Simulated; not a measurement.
# GaSb: energy landscapes, part 3 of 4

The task, for GaSb: disturb the structure and relax it again and break the symmetry and see whether a relaxation comes back.

DFT PBE, scalar-relativistic, plane waves, PAW.

### 8 The undisturbed cell

Contents of input.yaml:

```yaml
crystal:
  lattice:
    - [-2.7657340177, 2.7657340177, 1.5810862694]
    - [2.7657340177, -2.7657340177, 1.5810862694]
    - [2.7657340177, 2.7657340177, -1.5810862694]
  atoms:
    - { symbol: Ga, position: [0.25, 0.75, 0.5] }
    - { symbol: Sb, position: [0.0, 0.0, 0.0] }
basis:
  ecutwfc: 420
kpoints:
  mp_grid: { grid: [12, 12, 12] }
hamiltonian:
  xc: pbe
scf:
  occupations: { method: gaussian, width: 0.15 }
output:
  forces: true
  stress: true
  eigenvalues: true
  write_density: true
  write_potential: true
  elf: true
  volumetric_format: npy
```

Command:

```sh
$ dft run input.yaml --threads 2 --pin off --max-ram 5120MiB --backend cpu --events-out ev --progress --plain --runs-dir out
```

The log of the run:

```text
Warning: RAYON_NUM_THREADS=2 ignored (pool sized by the plan → 2); use --threads N
Engine: dft, x86_64-unknown-linux-gnu
Pseudopotentials: kind: paw
Pseudopotential: Ga, paw, valence charge 13, recommended cutoff 420 eV (normal), Ga.paw
Pseudopotential: Sb, paw, valence charge 15, recommended cutoff 420 eV (normal), Sb.paw
Functional definition: PBE
  parameter kappa = 0.804
  parameter beta = 0.06672455060314922
  exchange = pbe_x(kappa = kappa, mu = beta*pi^2/3)
  correlation = pbe_c(beta = beta)
Crystal: 2 atoms, lattice volume = 48.377 Å³
Basis set: ecut = 420 eV, 933 PW (Γ), exchange–correlation on 60×60×60 points (8 copies of the dense FFT grid, shifted against one another)
Bands: 18, of which v1, the nominal top of the filled ones, is band 14 counted from 1 (13 counted from 0)
Symmetry: 8 space group operations
Space group: I-4m2 (ITA 119), of the structure as read, at distance tolerance 3.6e-5 Å
k-points: 163 of 1728 (time reversal used)
Non-local potential: Ga, projectors of the file, l = 0: 2, l = 1: 2, l = 2: 3, l = 3: 1
Non-local potential: Sb, projectors of the file, l = 0: 2, l = 1: 2, l = 2: 2, l = 3: 2
PAW form: soft (Blöchl's): semilocal exchange-correlation on the pseudo side does not see the compensation charge
PAW one-centre angular grid: Ga, 590 points (default); XC on 64 Gauss nodes
PAW one-centre angular grid: Sb, 590 points (default); XC on 64 Gauss nodes
Initial density: superposition of atomic densities (neutral atoms: chi_scale 0, normalization atom), corrected by the library's trained network
Initial wavefunctions: pseudopotential atomic-orbital guess
Functional: x = pbe(κ = 0.804, μ = 0.2195149727645171), c = pbe(β = 0.06672455060314922)
SCF iter   1: F=—  HF=-10267.456747 eV  |F-HF|=—  |Δ(HF+E_count)|=         —  Δρ=1.47e-3  dr2=1.02e-3  ethr=1.77e-3  ⟨swp⟩=5.2  Hψ=14077  notcnv=0
preconditioner: auto → Kerker (q_TF=auto, 2.491 Å⁻¹)  [metal: Δε(μ)=0.066 eV  Ē_g=14.330 eV  σ=0.150 eV  W_gap=0.25  n_scr=16 (ndim 8)  ℏωp=22.7 eV  f_vac=0.000  D(μ)=0.79/eV (n_scr^D=4)]
SCF iter   2: F=—  HF=-10267.455838 eV  |F-HF|=—  |Δ(HF+E_count)|=   9.10e-4  Δρ=9.50e-4  dr2=5.06e-4  ethr=3.64e-6  ⟨swp⟩=2.0  Hψ=5918  notcnv=0
SCF iter   3: F=—  HF=-10267.455863 eV  |F-HF|=—  |Δ(HF+E_count)|=   2.51e-5  Δρ=5.00e-4  dr2=7.00e-5  ethr=1.81e-6  ⟨swp⟩=2.0  Hψ=5198  notcnv=0
SCF iter   4: F=—  HF=-10267.455806 eV  |F-HF|=—  |Δ(HF+E_count)|=   5.64e-5  Δρ=2.28e-4  dr2=1.43e-5  ethr=2.50e-7  ⟨swp⟩=2.0  Hψ=4399  notcnv=0
SCF iter   5: F=—  HF=-10267.455801 eV  |F-HF|=—  |Δ(HF+E_count)|=   5.07e-6  Δρ=1.40e-4  dr2=5.06e-6  ethr=5.11e-8  ⟨swp⟩=2.2  Hψ=4821  notcnv=0
SCF iter   6: F=—  HF=-10267.455799 eV  |F-HF|=—  |Δ(HF+E_count)|=   2.83e-6  Δρ=1.86e-5  dr2=1.38e-7  ethr=1.81e-8  ⟨swp⟩=2.0  Hψ=5198  notcnv=0
SCF iter   7: F=-10267.455799 eV  HF=-10267.455799 eV  |F-HF|=1.89e-8  |Δ(HF+E_count)|=   4.37e-8  Δρ=8.85e-6  dr2=2.01e-8  ethr=3.57e-10  ⟨swp⟩=9.2  Hψ=19432  notcnv=0
SCF 1 converged in 7 iterations: F = -10267.455799 eV  dr2 = 2.01e-8
SCF converged after 7 iterations
Free energy (F): -10267.455799 eV
Harris-Foulkes:  -10267.455799 eV  (|F-HF|=1.89e-8)
Internal energy: -10267.446897 eV  (E = F + TS)
E sigma→0 (E₀):  -10267.451348 eV
Entropy (-TS):   -0.008902 eV (-4.451 meV/atom)
Fermi energy:    9.907505 eV
--- Per-component energies (eV) ---
  E_band       = -199.262475
  E_kinetic    = 321.272527
  E_local      = -3366.977229  (includes V_loc(G=0)·N_el)
  E_nonlocal   = 784.980864
  E_hartree    = 1558.532532
  E_xc         = -207.479756
  E_vxc        = -153.985411  (∫ρ·V_xc dr)
  E_paw        = -6561.764767  (= ΣΔE_a)
  E_vpaw       = -901.627160  (= ΣTr[D̂ρ^β])
  E_aug_tail   = -0.000117  (compensation charges beyond the density's cutoff)
  E_ewald      = -2796.010951
  E_smearing   = -0.008902  (= −TS)
  E_closure    = 0.000000  (closes the sum)
  Σ components = -10267.455799   (vs F -10267.455799, Δ=0.00e0)
--- Forces (eV/Å), atoms counted from 1 ---
  atom   1  Ga     0.00000000    -0.00000000    -0.00000000
  atom   2  Sb     0.00000000     0.00000000     0.00000000
  max |Σ_I F_I| component: 1.32e-16 eV/Å
--- Stress (GPa, compression-positive) ---
        0.309085       0.000000       0.000000
        0.000000       0.309085       0.000000
        0.000000       0.000000      -0.531929
  P = ⅓ Tr σ = 0.0287 GPa (0.287 kbar)
--- Band table (eV; the first three rows and the last of 163) ---
  k-point 0: bands = ["-19.1301", "-19.0257", "-19.0257", "-19.0122", "-19.0107", "-5.0298", "-4.9387", "-4.9340", "-4.9131", "-4.9131", "-2.0185", "6.8583", "8.0139", "8.0139", "13.3221", "15.0210", "16.9407", "16.9407"]
  k-point 1: bands = ["-19.1301", "-19.0258", "-19.0256", "-19.0123", "-19.0103", "-5.0292", "-4.9402", "-4.9332", "-4.9132", "-4.9124", "-1.9585", "6.1330", "8.0859", "8.6087", "13.6427", "14.9001", "16.3977", "16.6049"]
  k-point 2: bands = ["-19.1300", "-19.0258", "-19.0251", "-19.0127", "-19.0092", "-5.0274", "-4.9441", "-4.9313", "-4.9135", "-4.9108", "-1.7808", "5.0154", "8.2995", "9.3767", "14.4945", "14.5375", "15.6154", "15.8391"]
  k-point 162: bands = ["-19.1300", "-19.0232", "-19.0232", "-19.0183", "-18.9984", "-5.0228", "-5.0189", "-4.9072", "-4.9072", "-4.9048", "0.5462", "3.9691", "4.9628", "4.9628", "13.4950", "15.0295", "20.1452", "20.1452"]
```

It took 2.6 s on 2 threads of AMD EPYC 9R45 (Zen 5), shared host; peak memory 0.6 GiB.

Axes a, b and c in the maps are those of this run's conventional cell (a, b, c = 5.531, 5.531, 3.162 Å).

Density in a lattice plane of the grid's cell (edges 5.53 and 3.16 Å, at 0.000 of the third edge), which holds Ga and Sb.

Ten even steps from ' ' (0.09 e/Å³) to '@' (49.22 e/Å³):
```
--::                                        ..::
..                    --++--                    
                    ..**@@**..                  
                      --++--                    
                                                
                                                
                                                
                                                
                                                
..                                              
--::..                                        ::
==--..                                      ..--
```
Columns run along the first of these edges and rows up along the second, over one cell in 24 and 12 even steps from the bottom left corner. Atoms in the plane (fractional): Ga at (0.50, 0.75), Sb at (0.00, 0.00).

ELF in the same plane.

Values, 6 rows by 12 columns:
```
0.09 0.23 0.43 0.58 0.32 0.13 0.07 0.13 0.32 0.58 0.43 0.23
0.39 0.42 0.47 0.40 0.29 0.13 0.07 0.13 0.29 0.40 0.47 0.42
0.47 0.40 0.25 0.18 0.27 0.28 0.27 0.28 0.27 0.18 0.25 0.40
0.39 0.41 0.39 0.20 0.19 0.28 0.32 0.28 0.19 0.20 0.39 0.41
0.09 0.24 0.40 0.47 0.33 0.32 0.32 0.32 0.33 0.47 0.40 0.24
0.00 0.05 0.37 0.60 0.42 0.29 0.27 0.29 0.42 0.60 0.37 0.05
```
Columns run along the first of these edges and rows up along the second, over one cell in 12 and 6 even steps from the bottom left corner. Atoms in the plane (fractional): Ga at (0.50, 0.75), Sb at (0.00, 0.00).

Both are smooth fields of the valence electrons: close to the nuclei they are not physical.

Outside the cores ELF peaks at 0.61 on the Sb–Ga line, 1.4 Å from Sb; 0.48 on the Sb–Sb line, 1.4 Å from Sb.

Reference values: F = -10267.4558 eV; pressure 0.03 GPa; largest force 0.000 eV/Å; gap on the mesh none (metal).

### 9 Breaking the symmetry

Cell sheared at random, sigma 0.01, atoms nudged by 0.01 Å. Displacements in the unstrained cell, with the mean shift removed:

```
atom  ux (Å)  uy (Å)  uz (Å)
 Ga1   0.005   0.001  -0.004
 Sb2  -0.005  -0.001   0.004
```

Strain (xx, yy, zz, yz, xz, xy; engineering shear): (0.0039, 0.0007, -0.0045, 0.0105, 0.0073, -0.0151).

### 10 The disturbed cell, one point

Contents of input.yaml:

```yaml
crystal:
  lattice:
    - [-2.7915515732, 2.7967968319, 1.5783600199]
    - [2.8031324321, -2.7801426314, 1.5694854167]
    - [2.7497388015, 2.7383298597, -1.549227461]
  atoms:
    - { symbol: Ga, position: [0.2490528827, 0.7497146728, 0.5011035134] }
    - { symbol: Sb, position: [0.0009471173, 0.0002853272, -0.0011035134] }
basis:
  ecutwfc: 420
kpoints:
  mp_grid: { grid: [12, 12, 12] }
hamiltonian:
  xc: pbe
scf:
  occupations: { method: gaussian, width: 0.15 }
output:
  forces: true
  stress: true
  eigenvalues: true
```

Command:

```sh
$ dft run input.yaml --threads 2 --pin off --max-ram 5120MiB --backend cpu --events-out ev --progress --plain --runs-dir out
```

The log of the run, shortened:

```text
Warning: RAYON_NUM_THREADS=2 ignored (pool sized by the plan → 2); use --threads N
[...]
[... 4 set-up lines as earlier in the session ...]
[...]
Crystal: 2 atoms, lattice volume = 48.371 Å³
[...]
  atom   2  Sb     0.04132937    -0.01164395     0.00497251
[...]
--- Stress (GPa, compression-positive) ---
        0.054231       0.588976      -0.229676
        0.588976       0.294268      -0.230363
       -0.229676      -0.230363      -0.292345
  P = ⅓ Tr σ = 0.0187 GPa (0.187 kbar)
--- Band table (eV; the first three rows and the last of 868) ---
  k-point 0: bands = ["-19.1337", "-19.0255", "-19.0236", "-19.0117", "-19.0104", "-5.0278", "-4.9348", "-4.9303", "-4.9082", "-4.9064", "-2.0214", "6.7930", "7.8744", "8.1068", "13.3032", "15.1169", "16.8545", "16.9592"]
[...]
```

Run time: 9.8 s. Hardware: 2 threads of AMD EPYC 9R45 (Zen 5), shared host; peak memory 1.1 GiB.

### 11 Changing settings: ecutwfc 400 eV

input.yaml, as its differences from that of step 10:

```diff
@@ -9,3 +9,3 @@
 basis:
-  ecutwfc: 420
+  ecutwfc: "400 eV"
 kpoints:
@@ -18,3 +18,3 @@
   forces: true
+  eigenvalues: true
   stress: true
-  eigenvalues: true
```

Command:

```sh
$ dft run input.yaml --threads 2 --pin off --max-ram 5120MiB --backend cpu --events-out ev --progress --plain --runs-dir out
```

The log of the run, shortened:

```text
Warning: basis.ecutwfc = 400 eV is below the records' recommended 420 eV, and the density's cutoff is lower with it unless basis.ecutrho_ratio is high enough to keep the records' density cutoff: compare with a run at a higher cutoff
Warning: RAYON_NUM_THREADS=2 ignored (pool sized by the plan → 2); use --threads N
[...]
[... 4 set-up lines as earlier in the session ...]
[...]
Fermi energy:    9.914089 eV
[...]
--- Forces (eV/Å), atoms counted from 1 ---
  atom   1  Ga    -0.04134828     0.01166875    -0.00498297
  atom   2  Sb     0.04134947    -0.01166935     0.00498331
[...]
--- Stress (GPa, compression-positive) ---
        0.054092       0.588887      -0.229791
        0.588887       0.294143      -0.230347
       -0.229791      -0.230347      -0.291414
  P = ⅓ Tr σ = 0.0189 GPa (0.189 kbar)
--- Band table (eV; the first three rows and the last of 868) ---
  k-point 0: bands = ["-19.1331", "-19.0249", "-19.0230", "-19.0111", "-19.0098", "-5.0267", "-4.9336", "-4.9291", "-4.9070", "-4.9052", "-2.0213", "6.7930", "7.8745", "8.1069", "13.3035", "15.1172", "16.8547", "16.9594"]
[...]
```

Wall time 9.1 s (2 threads of AMD EPYC 9R45 (Zen 5), shared host); peak memory 1.1 GiB.

| run | ending | energy change | pressure (GPa) | gap (eV) | force (eV/Å) | cycles | time |
| --- | --- | --- | --- | --- | --- | --- | --- |
| step 10 | converged | 0 | 0.0 | 0.00 | 0.04 | 7 | 9.8 s |
| variant | converged | +0.4 meV/atom | 0.0 | 0.00 | 0.04 | 7 | 9.1 s |

Changing the cutoff leaves the energy as it was (+0.4 meV/atom).

[end of part 3 of 4]
